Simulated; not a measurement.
**Ionising neptunium step by step, Np to Np¹⁰⁺**

Wanted: the ionisation ladder of neptunium and its errors against NIST. Each value is a difference of total energies (Δ-SCF).

The numbers are computed with a radial shooting solver on a logarithmic mesh, Libxc functionals (Dirac Kohn-Sham, LDA (Slater exchange, Perdew-Wang correlation), spin-unpolarised, spherical densities, point nucleus; open shells are shared between the two j in proportion to 2j + 1), except any that are marked as measured or tabulated.

**What was measured.**

NIST Atomic Spectra Database reports: ionisation energy of Np 6.26554 eV.

The runs below are set against these values where they give the same quantity.

## Step 1: Starting point

* element: neptunium (Z = 93)
* charges: 0 to 10
* first configuration: [Rn] 5f4 6d1 7s2
* last configuration: [Hg] 5f1 6p2

Outer shells as boxes (Hund's rule):

Np
```
[Rn] core
5f [↑ ][↑ ][↑ ][↑ ][  ][  ][  ]
6d [↑ ][  ][  ][  ][  ]
7s [↑↓]
```

Np¹⁰⁺
```
[Hg] core
5f [↑ ][  ][  ][  ][  ][  ][  ]
6p [↑ ][↑ ][  ]
```

In the logs a row gives level, spin channel, occupation and eigenvalue; Etot, Ekin, Encl (electron-nucleus), Eh (Hartree) and Exc are energies, all in hartree; err is the last residual, it the number of iterations.

## Step 2: Np, [Rn] 5f4 6d1 7s2

Settings of this run:

```text
Z 93
configuration [Rn] 5f4 6d1 7s2
relativity Dirac
functional lda,pw
spin unpolarised
j_filling average
nucleus point
c 137.035999084
```

Output:

```text
1s1/2   1   2.0000       -4367.71312974
2s1/2   1   2.0000        -819.12052067
2p1/2   1   2.0000        -790.11334099
2p3/2   1   4.0000        -641.72100902
3s1/2   1   2.0000        -207.51144283
3p1/2   1   2.0000        -194.33992833
3p3/2   1   4.0000        -160.05319779
3d3/2   1   4.0000        -139.29164949
3d5/2   1   6.0000        -132.37651224
4s1/2   1   2.0000         -53.21360247
4p1/2   1   2.0000         -47.26957579
4p3/2   1   4.0000         -38.27154410
4d3/2   1   4.0000         -28.83422316
4d5/2   1   6.0000         -27.18571669
4f5/2   1   6.0000         -14.76407305
4f7/2   1   8.0000         -14.33033406
5s1/2   1   2.0000         -11.92608168
5p1/2   1   2.0000          -9.59614144
5p3/2   1   4.0000          -7.42319054
5d3/2   1   4.0000          -4.02027109
5d5/2   1   6.0000          -3.69746781
5f5/2   1   1.7143          -0.17768265
5f7/2   1   2.2857          -0.14217603
6s1/2   1   2.0000          -1.83403729
6p1/2   1   2.0000          -1.15554142
6p3/2   1   4.0000          -0.79978479
6d3/2   1   0.4000          -0.10107423
6d5/2   1   0.6000          -0.08187936
7s1/2   1   2.0000          -0.16455174
Etot -28864.984167259827
Ekin 35633.287354587985
Encl -74771.84322359627
Eh 10747.400721667036
Exc -473.82901991857995
err 7.296387841875704e-10
it 15
```

Highest occupied level: 6d5/2 at -2.228 eV.

Radial moments (bohr):

```
level  occupation  energy (eV)    <r>  outermost maximum (interpolated)  90 % within  nodes
6s1/2           2      -49.907  1.438                              1.32         2.04      5
6p1/2           2      -31.444  1.608                              1.44         2.32      4
6p3/2           4      -21.763  1.856                              1.63         2.69      4
5f5/2     1.71429       -4.835  1.393                              1.01         2.27      1
7s1/2           2       -4.478  3.969                              3.39         5.82      6
5f7/2     2.28571       -3.869  1.444                              1.03         2.37      1
6d3/2         0.4       -2.750  3.099                              2.30         4.92      3
6d5/2         0.6       -2.228  3.330                              2.43         5.32      3
```

Radial density 4πr²ρ:

```
r (bohr)  4πr²ρ (e/bohr)
0.000538           10.82
0.000869           20.58
 0.00140           37.65
 0.00227           64.76
 0.00367           100.9
 0.00593           134.7
 0.00958           144.4
  0.0155           128.9
  0.0250           142.3
  0.0404           180.4
  0.0653           149.3
   0.106           172.3
   0.171           124.4
   0.276           126.5
   0.446           63.54
   0.720           37.47
    1.16           16.13
    1.88           6.559
    3.04           1.655
    4.91          0.4794
    7.94         0.03441
```

## Step 3: Np⁺, [Rn] 5f4 6d1 7s1

Input: that of step 2 with these lines changed.

```diff
@@ -1,3 +1,3 @@
 Z 93
-configuration [Rn] 5f4 6d1 7s2
+configuration [Rn] 5f4 6d1 7s1
 relativity Dirac
```

Output:

```text
1s1/2   1   2.0000       -4367.94305099
2s1/2   1   2.0000        -819.34919747
2p1/2   1   2.0000        -790.34218046
2p3/2   1   4.0000        -641.94965783
3s1/2   1   2.0000        -207.73963271
3p1/2   1   2.0000        -194.56814737
3p3/2   1   4.0000        -160.28137754
3d3/2   1   4.0000        -139.51982565
3d5/2   1   6.0000        -132.60467465
4s1/2   1   2.0000         -53.44187148
4p1/2   1   2.0000         -47.49784467
4p3/2   1   4.0000         -38.49982100
4d3/2   1   4.0000         -29.06248257
4d5/2   1   6.0000         -27.41397597
4f5/2   1   6.0000         -14.99228241
4f7/2   1   8.0000         -14.55854508
5s1/2   1   2.0000         -12.15426516
5p1/2   1   2.0000          -9.82434041
5p3/2   1   4.0000          -7.65143985
5d3/2   1   4.0000          -4.24859587
5d5/2   1   6.0000          -3.92582051
5f5/2   1   1.7143          -0.40561443
5f7/2   1   2.2857          -0.36986606
6s1/2   1   2.0000          -2.06311992
6p1/2   1   2.0000          -1.38449608
6p3/2   1   4.0000          -1.02791917
6d3/2   1   0.4000          -0.31261487
6d5/2   1   0.6000          -0.28981979
7s1/2   1   1.0000          -0.35729342
Etot -28864.725212205598
Ekin 35632.90255647297
Encl -74750.26606504727
Eh 10726.306583707348
Exc -473.6682873386469
err 1.0918895470508816e-08
it 15
```

Removing an electron from Np costs 7.047 eV. 6d5/2 is the highest filled level (-7.886 eV).

## Step 4: Np²⁺, [Rn] 5f5

Input: that of step 3 with these lines changed.

```diff
@@ -1,3 +1,3 @@
 Z 93
-configuration [Rn] 5f4 6d1 7s1
+configuration [Rn] 5f5
 relativity Dirac
```

Output:

```text
1s1/2   1   2.0000       -4368.05599485
2s1/2   1   2.0000        -819.45234743
2p1/2   1   2.0000        -790.44762897
2p3/2   1   4.0000        -642.05284953
3s1/2   1   2.0000        -207.83063627
3p1/2   1   2.0000        -194.65990767
3p3/2   1   4.0000        -160.37217931
3d3/2   1   4.0000        -139.61181384
3d5/2   1   6.0000        -132.69620677
4s1/2   1   2.0000         -53.53423090
4p1/2   1   2.0000         -47.59024732
4p3/2   1   4.0000         -38.59261070
4d3/2   1   4.0000         -29.15517143
4d5/2   1   6.0000         -27.50672804
4f5/2   1   6.0000         -15.08373038
4f7/2   1   8.0000         -14.65005834
5s1/2   1   2.0000         -12.24872090
5p1/2   1   2.0000          -9.91974415
5p3/2   1   4.0000          -7.74998653
5d3/2   1   4.0000          -4.35277600
5d5/2   1   6.0000          -4.03184676
5f5/2   1   2.1429          -0.54903999
5f7/2   1   2.8571          -0.51582683
6s1/2   1   2.0000          -2.21691492
6p1/2   1   2.0000          -1.55052460
6p3/2   1   4.0000          -1.20795727
Etot -28864.33929306373
Ekin 35631.96985849609
Encl -74739.22144390491
Eh 10716.658497747467
Exc -473.74620540237913
err 1.3984770178248945e-08
it 16
```

E(Np²⁺) − E(Np⁺) = 10.501 eV. 5f7/2 is the highest filled level (-14.036 eV).

## Step 5: Np³⁺, [Rn] 5f4

Input: that of step 4 with these lines changed.

```diff
@@ -1,3 +1,3 @@
 Z 93
-configuration [Rn] 5f5
+configuration [Rn] 5f4 7s0 6d0
 relativity Dirac
```

Output:

```text
1s1/2   1   2.0000       -4368.56609742
2s1/2   1   2.0000        -819.97137422
2p1/2   1   2.0000        -790.96462549
2p3/2   1   4.0000        -642.57179910
3s1/2   1   2.0000        -208.35865138
3p1/2   1   2.0000        -195.18735548
3p3/2   1   4.0000        -160.90029605
3d3/2   1   4.0000        -140.13923377
3d5/2   1   6.0000        -133.22394783
4s1/2   1   2.0000         -54.06052476
4p1/2   1   2.0000         -48.11651127
4p3/2   1   4.0000         -39.11843122
4d3/2   1   4.0000         -29.68111222
4d5/2   1   6.0000         -28.03257585
4f5/2   1   6.0000         -15.61060998
4f7/2   1   8.0000         -15.17686513
5s1/2   1   2.0000         -12.77180070
5p1/2   1   2.0000         -10.44189433
5p3/2   1   4.0000          -8.26907339
5d3/2   1   4.0000          -4.86658304
5d5/2   1   6.0000          -4.54390949
5f5/2   1   1.7143          -1.01704479
5f7/2   1   2.2857          -0.98003273
6s1/2   1   2.0000          -2.68016229
6p1/2   1   2.0000          -1.99664312
6p3/2   1   4.0000          -1.62992177
7s1/2   1   0.0000          -0.81955772
6d3/2   1   0.0000          -0.85344173
6d5/2   1   0.0000          -0.82110497
Etot -28863.582318697776
Ekin 35631.638185551375
Encl -74692.10298144778
Eh 10670.08802225942
Exc -473.20554506079054
err 3.972209400063281e-09
it 15
```

Removing an electron from Np²⁺ costs 20.598 eV. Highest occupied level: 5f7/2 at -26.668 eV.

## Step 6: Np⁴⁺, [Rn] 5f3

Input: that of step 5 with these lines changed.

```diff
@@ -1,3 +1,3 @@
 Z 93
-configuration [Rn] 5f4 7s0 6d0
+configuration [Rn] 5f3
 relativity Dirac
```

Output:

```text
1s1/2   1   2.0000       -4369.15236881
2s1/2   1   2.0000        -820.56914575
2p1/2   1   2.0000        -791.55974956
2p3/2   1   4.0000        -643.16947043
3s1/2   1   2.0000        -208.96822813
3p1/2   1   2.0000        -195.79621598
3p3/2   1   4.0000        -161.50994328
3d3/2   1   4.0000        -140.74803114
3d5/2   1   6.0000        -133.83315259
4s1/2   1   2.0000         -54.66643805
4p1/2   1   2.0000         -48.72239719
4p3/2   1   4.0000         -39.72341724
4d3/2   1   4.0000         -30.28627875
4d5/2   1   6.0000         -28.63752610
4f5/2   1   6.0000         -16.21707437
4f7/2   1   8.0000         -15.78318479
5s1/2   1   2.0000         -13.37011411
5p1/2   1   2.0000         -11.03865812
5p3/2   1   4.0000          -8.86078527
5d3/2   1   4.0000          -5.45031719
5d5/2   1   6.0000          -5.12503077
5f5/2   1   1.2857          -1.54693679
5f7/2   1   1.7143          -1.50619634
6s1/2   1   2.0000          -3.19348254
6p1/2   1   2.0000          -2.48931503
6p3/2   1   4.0000          -2.09415414
Etot -28862.327029957665
Ekin 35630.929614165034
Encl -74637.99765565756
Eh 10617.295510685246
Exc -472.5544991503871
err 1.9794291010808676e-09
it 15
```

Ionisation energy of Np³⁺: 34.158 eV. Highest occupied level: 5f7/2 at -40.986 eV.

## Step 7: Np⁵⁺, [Rn] 5f2

Input: that of step 6 with these lines changed.

```diff
@@ -1,3 +1,3 @@
 Z 93
-configuration [Rn] 5f3
+configuration [Rn] 5f2
 relativity Dirac
```

Output:

```text
1s1/2   1   2.0000       -4369.80071104
2s1/2   1   2.0000        -821.23108892
2p1/2   1   2.0000        -792.21853122
2p3/2   1   4.0000        -643.83129304
3s1/2   1   2.0000        -209.64427979
3p1/2   1   2.0000        -196.47144285
3p3/2   1   4.0000        -162.18600861
3d3/2   1   4.0000        -141.42316215
3d5/2   1   6.0000        -134.50875400
4s1/2   1   2.0000         -55.33657899
4p1/2   1   2.0000         -49.39251815
4p3/2   1   4.0000         -40.39211958
4d3/2   1   4.0000         -30.95522244
4d5/2   1   6.0000         -29.30610939
4f5/2   1   6.0000         -16.88763899
4f7/2   1   8.0000         -16.45352313
5s1/2   1   2.0000         -14.02751061
5p1/2   1   2.0000         -11.69386440
5p3/2   1   4.0000          -9.50890193
5d3/2   1   4.0000          -6.08798638
5d5/2   1   6.0000          -5.75929602
5f5/2   1   0.8571          -2.12579405
5f7/2   1   1.1429          -2.08134477
6s1/2   1   2.0000          -3.74428267
6p1/2   1   2.0000          -3.01748511
6p3/2   1   4.0000          -2.59128449
Etot -28860.518735107118
Ekin 35629.76424713777
Encl -74578.19667857874
Eh 10559.729595316945
Exc -471.8158989830953
err 1.2518474061083065e-08
it 14
```

E(Np⁵⁺) − E(Np⁴⁺) = 49.206 eV. 5f7/2 is the highest filled level (-56.636 eV).

## Step 8: Np⁶⁺, [Rn] 5f1

Input: that of step 7 with these lines changed.

```diff
@@ -1,3 +1,3 @@
 Z 93
-configuration [Rn] 5f2
+configuration [Rn] 5f1
 relativity Dirac
```

Output:

```text
1s1/2   1   2.0000       -4370.50346174
2s1/2   1   2.0000        -821.94928614
2p1/2   1   2.0000        -792.93310949
2p3/2   1   4.0000        -644.54935053
3s1/2   1   2.0000        -210.37856870
3p1/2   1   2.0000        -197.20482498
3p3/2   1   4.0000        -162.92023447
3d3/2   1   4.0000        -142.15642016
3d5/2   1   6.0000        -135.24252980
4s1/2   1   2.0000         -56.06245172
4p1/2   1   2.0000         -50.11838175
4p3/2   1   4.0000         -41.11599365
4d3/2   1   4.0000         -31.67940070
4d5/2   1   6.0000         -30.02976605
4f5/2   1   6.0000         -17.61374228
4f7/2   1   8.0000         -17.17931042
5s1/2   1   2.0000         -14.73487759
5p1/2   1   2.0000         -12.39838693
5p3/2   1   4.0000         -10.20426282
5d3/2   1   4.0000          -6.77064579
5d5/2   1   6.0000          -6.43782666
5f5/2   1   0.4286          -2.74644169
5f7/2   1   0.5714          -2.69827895
6s1/2   1   2.0000          -4.32604854
6p1/2   1   2.0000          -3.57551211
6p3/2   1   4.0000          -3.11655283
Etot -28858.112337009523
Ekin 35628.08292959967
Encl -74513.40156583785
Eh 10498.209250977965
Exc -471.00295174930625
err 8.34493882325693e-09
it 14
```

Ionisation energy of Np⁵⁺: 65.481 eV. Highest occupied level: 5f7/2 at -73.424 eV.

## Step 9: Np⁷⁺, [Hg] 5f1 6p5

Input: that of step 8 with these lines changed.

```diff
@@ -1,3 +1,3 @@
 Z 93
-configuration [Rn] 5f1
+configuration [Hg] 5f1 6p5
 relativity Dirac
```

Output:

```text
1s1/2   1   2.0000       -4371.13473775
2s1/2   1   2.0000        -822.57125625
2p1/2   1   2.0000        -793.55692993
2p3/2   1   4.0000        -645.17141304
3s1/2   1   2.0000        -210.99444550
3p1/2   1   2.0000        -197.82122882
3p3/2   1   4.0000        -163.53579805
3d3/2   1   4.0000        -142.77254419
3d5/2   1   6.0000        -135.85838830
4s1/2   1   2.0000         -56.67353078
4p1/2   1   2.0000         -50.72953970
4p3/2   1   4.0000         -41.72607942
4d3/2   1   4.0000         -32.28947321
4d5/2   1   6.0000         -30.63949720
4f5/2   1   6.0000         -18.22348780
4f7/2   1   8.0000         -17.78889540
5s1/2   1   2.0000         -15.33326935
5p1/2   1   2.0000         -12.99563287
5p3/2   1   4.0000         -10.79774881
5d3/2   1   4.0000          -7.35913809
5d5/2   1   6.0000          -7.02466339
5f5/2   1   0.4286          -3.30625432
5f7/2   1   0.5714          -3.25624406
6s1/2   1   2.0000          -4.86535270
6p1/2   1   1.6667          -4.09976414
6p3/2   1   3.3333          -3.61818933
Etot -28854.589382212675
Ekin 35624.24559139546
Encl -74454.55942093114
Eh 10446.083164290414
Exc -470.3587169674129
err 7.0443923647306386e-09
it 14
```

Removing an electron from Np⁶⁺ costs 95.864 eV. The top filled level is 5f7/2, -88.607 eV.

## Step 10: Np⁸⁺, [Hg] 5f1 6p4

Input: that of step 9 with these lines changed.

```diff
@@ -1,3 +1,3 @@
 Z 93
-configuration [Hg] 5f1 6p5
+configuration [Hg] 5f1 6p4
 relativity Dirac
```

Output:

```text
1s1/2   1   2.0000       -4371.79178342
2s1/2   1   2.0000        -823.21777344
2p1/2   1   2.0000        -794.20554403
2p3/2   1   4.0000        -645.81803630
3s1/2   1   2.0000        -211.63403400
3p1/2   1   2.0000        -198.46141922
3p3/2   1   4.0000        -164.17502314
3d3/2   1   4.0000        -143.41241851
3d5/2   1   6.0000        -136.49795873
4s1/2   1   2.0000         -57.30750719
4p1/2   1   2.0000         -51.36360714
4p3/2   1   4.0000         -42.35889358
4d3/2   1   4.0000         -32.92227685
4d5/2   1   6.0000         -31.27190295
4f5/2   1   6.0000         -18.85592984
4f7/2   1   8.0000         -18.42114995
5s1/2   1   2.0000         -15.95251251
5p1/2   1   2.0000         -13.61354242
5p3/2   1   4.0000         -11.41128417
5d3/2   1   4.0000          -7.96695756
5d5/2   1   6.0000          -7.63059416
5f5/2   1   0.4286          -3.88400823
5f7/2   1   0.5714          -3.83212810
6s1/2   1   2.0000          -5.41885194
6p1/2   1   1.3333          -4.63786084
6p3/2   1   2.6667          -4.13311435
Etot -28850.5504178468
Ekin 35619.85134145434
Encl -74393.30033147533
Eh 10392.596219004095
Exc -469.69764682990854
err 5.16517804372868e-09
it 14
```

Removing an electron from Np⁷⁺ costs 109.91 eV. The top filled level is 5f7/2, -104.28 eV.

## Step 11: Np⁹⁺, [Hg] 5f1 6p3

Input: that of step 10 with these lines changed.

```diff
@@ -1,3 +1,3 @@
 Z 93
-configuration [Hg] 5f1 6p4
+configuration [Hg] 5f1 6p3 7s0 6d0
 relativity Dirac
```

Output:

```text
1s1/2   1   2.0000       -4372.47370393
2s1/2   1   2.0000        -823.88789831
2p1/2   1   2.0000        -794.87802113
2p3/2   1   4.0000        -646.48828109
3s1/2   1   2.0000        -212.29635953
3p1/2   1   2.0000        -199.12442446
3p3/2   1   4.0000        -164.83693311
3d3/2   1   4.0000        -144.07507065
3d5/2   1   6.0000        -137.16026700
4s1/2   1   2.0000         -57.96337811
4p1/2   1   2.0000         -52.01958172
4p3/2   1   4.0000         -43.01342805
4d3/2   1   4.0000         -33.57680399
4d5/2   1   6.0000         -31.92597394
4f5/2   1   6.0000         -19.51005999
4f7/2   1   8.0000         -19.07506494
5s1/2   1   2.0000         -16.59155201
5p1/2   1   2.0000         -14.25105638
5p3/2   1   4.0000         -12.04379414
5d3/2   1   4.0000          -8.59302551
5d5/2   1   6.0000          -8.25453831
5f5/2   1   0.4286          -4.47865307
5f7/2   1   0.5714          -4.42486814
6s1/2   1   2.0000          -5.98540934
6p1/2   1   1.0000          -5.18867185
6p3/2   1   2.0000          -4.66014759
7s1/2   1   0.0000          -3.02084278
6d3/2   1   0.0000          -3.54407740
6d5/2   1   0.0000          -3.46568858
Etot -28845.982551659377
Ekin 35614.88472055691
Encl -74329.70615331824
Eh 10337.862356271155
Exc -469.02347516920065
err 4.07919096342461e-09
it 14
```

Removing an electron from Np⁸⁺ costs 124.30 eV. 5f7/2 is the highest filled level (-120.41 eV).

## Step 12: Np¹⁰⁺, [Hg] 5f1 6p2

Input: that of step 11 with these lines changed.

```diff
@@ -1,3 +1,3 @@
 Z 93
-configuration [Hg] 5f1 6p3 7s0 6d0
+configuration [Hg] 5f1 6p2
 relativity Dirac
```

Output:

```text
1s1/2   1   2.0000       -4373.17973980
2s1/2   1   2.0000        -824.58082818
2p1/2   1   2.0000        -795.57356712
2p3/2   1   4.0000        -647.18134502
3s1/2   1   2.0000        -212.98058715
3p1/2   1   2.0000        -199.80941230
3p3/2   1   4.0000        -165.52069127
3d3/2   1   4.0000        -144.75966744
3d5/2   1   6.0000        -137.84447852
4s1/2   1   2.0000         -58.64028387
4p1/2   1   2.0000         -52.69660425
4p3/2   1   4.0000         -43.68881875
4d3/2   1   4.0000         -34.25219094
4d5/2   1   6.0000         -32.60084505
4f5/2   1   6.0000         -20.18501414
4f7/2   1   8.0000         -19.74977564
5s1/2   1   2.0000         -17.24948612
5p1/2   1   2.0000         -14.90726932
5p3/2   1   4.0000         -12.69435801
5d3/2   1   4.0000          -9.23641382
5d5/2   1   6.0000          -8.89556391
5f5/2   1   0.4286          -5.08924339
5f7/2   1   0.5714          -5.03350599
6s1/2   1   2.0000          -6.56389498
6p1/2   1   0.6667          -5.75102787
6p3/2   1   1.3333          -5.19800763
Etot -28840.874081186237
Ekin 35609.33179658106
Encl -74263.84663236226
Eh 10281.980968716554
Exc -468.3402141215909
err 1.5963851501716454e-09
it 15
```

Removing an electron from Np⁹⁺ costs 139.01 eV. 5f7/2 is the highest filled level (-136.97 eV).

## Step 13: Summary of results

```
species     configuration  Δ-SCF (eV)  −ε(HOMO) (eV)         NIST (eV)  error (%)
     Np  [Rn] 5f4 6d1 7s2       7.047          2.228      6.266 (exp.)      +12.5
    Np⁺  [Rn] 5f4 6d1 7s1      10.501          7.886  11.5 (semi-emp.)       -8.7
   Np²⁺          [Rn] 5f5      20.598         14.036  19.7 (semi-emp.)       +4.6
   Np³⁺          [Rn] 5f4      34.158         26.668  33.8 (semi-emp.)       +1.1
   Np⁴⁺          [Rn] 5f3      49.206         40.986       48 (theory)       +2.5
   Np⁵⁺          [Rn] 5f2      65.481         56.636       65 (theory)       +0.7
   Np⁶⁺          [Rn] 5f1      95.864         73.424       92 (theory)       +4.2
   Np⁷⁺      [Hg] 5f1 6p5      109.91         88.607      107 (theory)       +2.7
   Np⁸⁺      [Hg] 5f1 6p4      124.30         104.28      121 (theory)       +2.7
   Np⁹⁺      [Hg] 5f1 6p3      139.01         120.41      136 (theory)       +2.2
```

**Reading.** Reference values: NIST Atomic Spectra Database (exp. measured, semi-emp. semi-empirical, theory a theoretical value adopted there). The steepest step, after dividing by the final charge, comes at Np²⁺ in [Rn] 5f5, where the value goes from 10.501 to 20.598 eV. There the highest level belongs to another shell. The Δ-SCF values miss the measured or semi-empirical entries by +2.4 % in the signed mean; the largest miss is +12.5 % (Np). Minus the highest eigenvalue gives 32 to 87 % of the Δ-SCF value along the ladder. Spin polarisation and multiplet splitting are left out, so open shells lie too high by an amount that depends on their filling. Sharing an open shell by 2j + 1 raises it above the true ground level by a part of the spin-orbit splitting, which enters the differences from NIST.

Timing: 11 timed runs behind this needed 0.26 to 5.6 s of wall time each (median 0.28 s), on one thread (processor not recorded).
